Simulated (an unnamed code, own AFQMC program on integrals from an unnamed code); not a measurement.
**WCl (quartet): AFQMC on the coupled-cluster ladder at distance W1–Cl2 = 1.773 Å, def2-TZVP**

How near does AFQMC come to the top of the ladder for WCl (quartet)?

Computed with the unnamed code, Gaussian basis, and an in-house AFQMC program on its integrals; all values are calculated. Level: def2-TZVP, frozen cores.

The runs, in order: PBE (unrestricted); CCSD(T) on UHF; r2SCAN (unrestricted); PBE0 (unrestricted); B3LYP (unrestricted); CCSDT(Q) on UHF; wB97M-V (unrestricted); B2PLYP (unrestricted); Phaseless AFQMC, CISD trial on UHF; Phaseless AFQMC, single-determinant trial on UHF; Free-projection AFQMC, CISD trial on UHF.

9 further runs of the same task are left out: 2 for a known fault of the program, 7 that didn't finish.

**1. What is computed**

The geometry derives from a PBE0/def2-TZVP stationary point (not a proven minimum). One bond is set to the value named and the two fragments are kept rigid. No spin-orbit coupling is included. Elements past krypton take def2 core potentials.

2 atoms, charge 0, spin multiplicity 4.

Atoms are counted from 1 here; the program's logs count them from 0.

Bond lengths: W1–Cl2 1.773 Å.

**2. PBE (unrestricted)**

File in.yaml:

```yaml
crystal:
  periodic: [false, false, false]
  atoms:
    - {symbol: W, position_ang: [0.000000, 0.000000, 0.000000]}
    - {symbol: Cl, position_ang: [0.000000, 0.000000, 1.773000]}
basis:
  gaussian: {orbitals: def2-TZVP}
magnetization: {spin_polarized: true, initial_magnetization: 3}
hamiltonian: {xc: {name: PBE}}
output: {orbitals: {seedname: orbitals}}
```

Started as:

```bash
$ dft run in.yaml --threads 1 --pin off --events-out ev --progress --plain --max-ram 8192MiB --backend cpu
```

What it wrote:

```text
Functional definition: PBE
  name "PBE"
  cite "Perdew, Burke & Ernzerhof, Phys. Rev. Lett. 77, 3865 (1996) doi:10.1103/PhysRevLett.77.3865"
  parent pbe
  parameter kappa = 0.804
  parameter beta = 0.06672455060314922
  exchange = pbe_x(kappa = kappa, mu = beta*pi^2/3)
  correlation = pbe_c(beta = beta)
580 factors; their error is unknown
mean field evaluation 1: about -14334.3309 eV, gradient 2.8e1 eV
mean field evaluation 2: about -14311.1594 eV, gradient 6.4e1 eV
mean field evaluation 4: about -14338.1433 eV, gradient 7.1e0 eV
mean field evaluation 8: about -14338.3597 eV, gradient 7.8e-2 eV
mean field evaluation 16: about -14338.3598 eV, gradient 7.2e-5 eV
mean field evaluation 32: about -14338.3598 eV, gradient 1.0e-3 eV
mean field evaluation 64: about -14338.2410 eV, gradient 3.0e0 eV
mean field evaluation 96: about -14336.5711 eV, gradient 7.0e0 eV
mean field evaluation 128: about -14336.8768 eV, gradient 1.7e-1 eV
mean field -14338.35981516 eV, -526.9250043178 hartree, gradient 3.6e-6 eV, S^2 3.762388; 16 other end points of the search recorded, 0 dependent functions left out
reference -14338.35984671 eV, -526.9250054772 hartree; 17, 14 occupied and 60, 63 virtual orbitals, 580 factors
Total energy: -14338.35984671 eV, -526.9250054772 hartree
```

Run time: 18 s. Hardware: 1 thread of AMD EPYC 7R13 (Zen 3), shared host; peak memory 0.73 GiB.

From the report: ⟨S²⟩ of the determinant 3.762 (pure quartet: 3.75).

**3. CCSD(T) on UHF**

in.yaml, as its differences from that of step 2:

```diff
@@ -8,3 +8,2 @@
 magnetization: {spin_polarized: true, initial_magnetization: 3}
-hamiltonian: {xc: {name: PBE}}
-output: {orbitals: {seedname: orbitals}}
+correlation: {method: ccsd_t, electrons: outside_noble_gas, hamiltonian_folder: ham}
```

Started as:

```bash
$ dft run in.yaml --threads 1 --pin off --events-out ev --progress --plain --max-ram 24576MiB --backend cuda --devices 0, --max-vram 18GiB
```

What it wrote, shortened:

```text
Functional definition: HF
  name "HF"
  cite "Fock, Z. Phys. 61, 126 (1930) doi:10.1007/BF01340294"
  parent pbe
[...]
586 factors; integrals over basis functions are off by at most 1.0e-3 eV
[...]
mean field -14305.19415134 eV, -525.7061886530 hartree, gradient 3.2e-6 eV, S^2 4.088296; 31 other end points of the search recorded, 0 dependent functions left out
determinant -14305.19415134 eV, -525.7061886530 hartree, with singles and doubles -14314.20710712 eV, -526.0374086686 hartree
determinant -14305.17691030 eV, -525.7055550563 hartree, with singles and doubles -14314.26305040 eV, -526.0394645460 hartree
determinant -14304.70362482 eV, -525.6881621357 hartree, with singles and doubles -14313.57669662 eV, -526.0142415099 hartree
determinant -14304.53822709 eV, -525.6820838813 hartree, with singles and doubles -14313.51673060 eV, -526.0120377994 hartree
[...]
determinant -14303.56561235 eV, -525.6463409490 hartree, with singles and doubles -14312.57922024 eV, -525.9775849290 hartree
determinant -14303.25232092 eV, -525.6348277011 hartree, with singles and doubles -14312.04228361 eV, -525.9578528722 hartree
determinant -14305.19415134 eV, -525.7061886530 hartree, with singles and doubles -14314.21677330 eV, -526.0377638940 hartree
determinant -14305.17691030 eV, -525.7055550563 hartree, with singles and doubles -14314.24020349 eV, -526.0386249376 hartree
[...]
9 core orbitals not correlated: weight in the atoms' cores, before any rotation towards them, 0.968 or more for the frozen orbitals, at most 0.023 for the correlated occupied ones
reference -14305.17691030 eV, -525.7055550563 hartree; 8, 5 occupied and 60, 63 virtual orbitals, 586 factors
second order -8.54320549 eV of doubles, -0.00000000 eV of singles
cycle   1  -9.06329483 eV  change   -1.6e-6 eV  update   3.5e-6
perturbative correction -0.47013704 eV, -0.0172772176 hartree
Total energy: -14314.71034217 eV, -526.0559022155 hartree
```

Run time: 41 s. Hardware: 1 × NVIDIA H100 80GB HBM3 with 1 thread of AMD EPYC 7R13 (Zen 3), shared host; peak host memory 0.81 GiB.

From the report: ⟨S²⟩ of the determinant 3.881 (pure quartet: 3.75); correlation -9.5334 eV; T1 0.035; largest double amplitude 0.09.

This run also writes the integrals to the folder ham.

**4. r2SCAN (unrestricted)**

in.yaml, as its differences from that of step 3:

```diff
@@ -8,2 +8,2 @@
 magnetization: {spin_polarized: true, initial_magnetization: 3}
-correlation: {method: ccsd_t, electrons: outside_noble_gas, hamiltonian_folder: ham}
+hamiltonian: {xc: {name: r2SCAN}}
```

Started as:

```bash
$ dft run in.yaml --threads 1 --pin off --events-out ev --progress --plain --max-ram 8192MiB --backend cpu
```

What it wrote, shortened:

```text
Functional definition: r2SCAN
  name "r2SCAN"
  cite "Furness, Kaplan, Ning, Perdew & Sun, J. Phys. Chem. Lett. 11, 8208 (2020) doi:10.1021/acs.jpclett.0c02405"
  cite "Furness, Kaplan, Ning, Perdew & Sun, J. Phys. Chem. Lett. 11, 9248 (2020) doi:10.1021/acs.jpclett.0c03077"
  parent r2scan
[...]
580 factors; their error is unknown
[...]
mean field -14342.45825191 eV, -527.0756190903 hartree, gradient 1.5e-5 eV, S^2 4.044787; 19 other end points of the search recorded, 0 dependent functions left out
reference -14342.45826963 eV, -527.0756197415 hartree; 17, 14 occupied and 60, 63 virtual orbitals, 580 factors
Total energy: -14342.45826963 eV, -527.0756197415 hartree
```

It took 38 s on 1 thread of AMD EPYC 7R13 (Zen 3), shared host; peak memory 0.73 GiB.

From the report: ⟨S²⟩ of the determinant 4.045 (pure quartet: 3.75).

**5. PBE0 (unrestricted)**

in.yaml, as its differences from that of step 4:

```diff
@@ -8,2 +8,3 @@
 magnetization: {spin_polarized: true, initial_magnetization: 3}
-hamiltonian: {xc: {name: r2SCAN}}
+hamiltonian: {xc: {name: PBE0}}
+output: {orbitals: {seedname: orbitals}}
```

Launched as before.

What it wrote:

```text
Functional definition: PBE0
  name "PBE0"
  cite "Adamo & Barone, J. Chem. Phys. 110, 6158 (1999) doi:10.1063/1.478522"
  cite "Perdew, Burke & Ernzerhof, Phys. Rev. Lett. 77, 3865 (1996) doi:10.1103/PhysRevLett.77.3865"
  parent pbe
  parameter a = 0.25
  parameter kappa = 0.804
  parameter beta = 0.06672455060314922
  exchange = (1 - a)*pbe_x(kappa = kappa, mu = beta*pi^2/3) + a*exact_x
  correlation = pbe_c(beta = beta)
668 factors; their error is unknown
mean field evaluation 1: about -14335.8397 eV, gradient 2.1e1 eV
mean field evaluation 2: about -14333.7184 eV, gradient 3.0e1 eV
mean field evaluation 4: about -14337.9790 eV, gradient 2.3e0 eV
mean field evaluation 8: about -14338.0134 eV, gradient 6.4e-2 eV
mean field evaluation 16: about -14338.0581 eV, gradient 2.7e-4 eV
mean field evaluation 32: about -14337.9342 eV, gradient 1.3e0 eV
mean field -14338.05806313 eV, -526.9139151353 hartree, gradient 5.7e-6 eV, S^2 3.766062; 4 other end points of the search recorded, 0 dependent functions left out
reference -14338.05808698 eV, -526.9139160116 hartree; 17, 14 occupied and 60, 63 virtual orbitals, 668 factors
Total energy: -14338.05808698 eV, -526.9139160116 hartree
```

It took 7 s on 1 thread of AMD EPYC 7R13 (Zen 3), shared host; peak memory 0.73 GiB.

From the report: ⟨S²⟩ of the determinant 3.766 (pure quartet: 3.75).

**6. B3LYP (unrestricted)**

in.yaml, as its differences from that of step 5:

```diff
@@ -8,3 +8,2 @@
 magnetization: {spin_polarized: true, initial_magnetization: 3}
-hamiltonian: {xc: {name: PBE0}}
-output: {orbitals: {seedname: orbitals}}
+hamiltonian: {xc: {name: B3LYP}}
```

Same command.

What it wrote, shortened:

```text
Functional definition: B3LYP
  name "B3LYP"
  cite "Stephens, Devlin, Chabalowski & Frisch, J. Phys. Chem. 98, 11623 (1994) doi:10.1021/j100096a001"
  cite "Becke, Phys. Rev. A 38, 3098 (1988) doi:10.1103/PhysRevA.38.3098"
  cite "Lee, Yang & Parr, Phys. Rev. B 37, 785 (1988) doi:10.1103/PhysRevB.37.785"
  cite "Vosko, Wilk & Nusair, Can. J. Phys. 58, 1200 (1980) doi:10.1139/p80-159"
[...]
656 factors; their error is unknown
[...]
mean field -14343.35991325 eV, -527.1087545333 hartree, gradient 6.7e-6 eV, S^2 3.764183; 3 other end points of the search recorded, 0 dependent functions left out
reference -14343.36008854 eV, -527.1087609753 hartree; 17, 14 occupied and 60, 63 virtual orbitals, 656 factors
Total energy: -14343.36008854 eV, -527.1087609753 hartree
```

Wall time 4.9 s (1 thread of AMD EPYC 7R13 (Zen 3), shared host); peak memory 0.73 GiB.

From the report: ⟨S²⟩ of the determinant 3.764 (pure quartet: 3.75).

**7. CCSDT(Q) on UHF**

in.yaml, as its differences from that of step 6:

```diff
@@ -8,2 +8,2 @@
 magnetization: {spin_polarized: true, initial_magnetization: 3}
-hamiltonian: {xc: {name: B3LYP}}
+correlation: {method: ccsdt_q, electrons: outside_noble_gas}
```

Started as:

```bash
$ dft run in.yaml --threads 1 --pin off --events-out ev --progress --plain --max-ram 24576MiB --backend cuda --devices 0, --max-vram 18GiB
```

What it wrote, shortened:

```text
Functional definition: HF
  name "HF"
  cite "Fock, Z. Phys. 61, 126 (1930) doi:10.1007/BF01340294"
  parent pbe
[...]
1026 factors; integrals over basis functions are off by at most 1.7e-7 eV
[...]
mean field -14305.19419767 eV, -525.7061903557 hartree, gradient 3.5e-6 eV, S^2 4.088300; 31 other end points of the search recorded, 0 dependent functions left out
determinant -14305.19419767 eV, -525.7061903557 hartree, with singles and doubles -14314.20715996 eV, -526.0374106104 hartree
determinant -14305.17695597 eV, -525.7055567345 hartree, with singles and doubles -14314.26310527 eV, -526.0394665626 hartree
determinant -14304.70367434 eV, -525.6881639555 hartree, with singles and doubles -14313.57675138 eV, -526.0142435225 hartree
determinant -14304.53827536 eV, -525.6820856551 hartree, with singles and doubles -14313.51677554 eV, -526.0120394511 hartree
[...]
determinant -14303.25236972 eV, -525.6348294944 hartree, with singles and doubles -14312.04233395 eV, -525.9578547221 hartree
determinant -14305.19419767 eV, -525.7061903557 hartree, with singles and doubles -14314.21681708 eV, -526.0377655030 hartree
determinant -14305.17695597 eV, -525.7055567345 hartree, with singles and doubles -14314.24024762 eV, -526.0386265593 hartree
[...]
9 core orbitals not correlated: weight in the atoms' cores, before any rotation towards them, 0.968 or more for the frozen orbitals, at most 0.023 for the correlated occupied ones
reference -14305.17695597 eV, -525.7055567345 hartree; 8, 5 occupied and 60, 63 virtual orbitals, 1026 factors
second order -8.54321916 eV of doubles, -0.00000000 eV of singles
cycle   1  -8.67224729 eV  change   -1.3e-1 eV  update   1.2e-1
[...]
cycle  29  -9.56541090 eV  change    1.9e-8 eV  update   1.2e-6
perturbative correction -0.03269154 eV, -0.0012013918 hartree
Total energy: -14314.77505840 eV, -526.0582804933 hartree
```

Wall time 49 s (1 × NVIDIA H100 80GB HBM3 with 1 thread of AMD EPYC 7R13 (Zen 3), shared host); peak host memory 0.87 GiB.

From the report: ⟨S²⟩ of the determinant 3.881 (pure quartet: 3.75); correlation -9.5981 eV; T1 0.036; largest double amplitude 0.11.

[end of part 1 of 2]
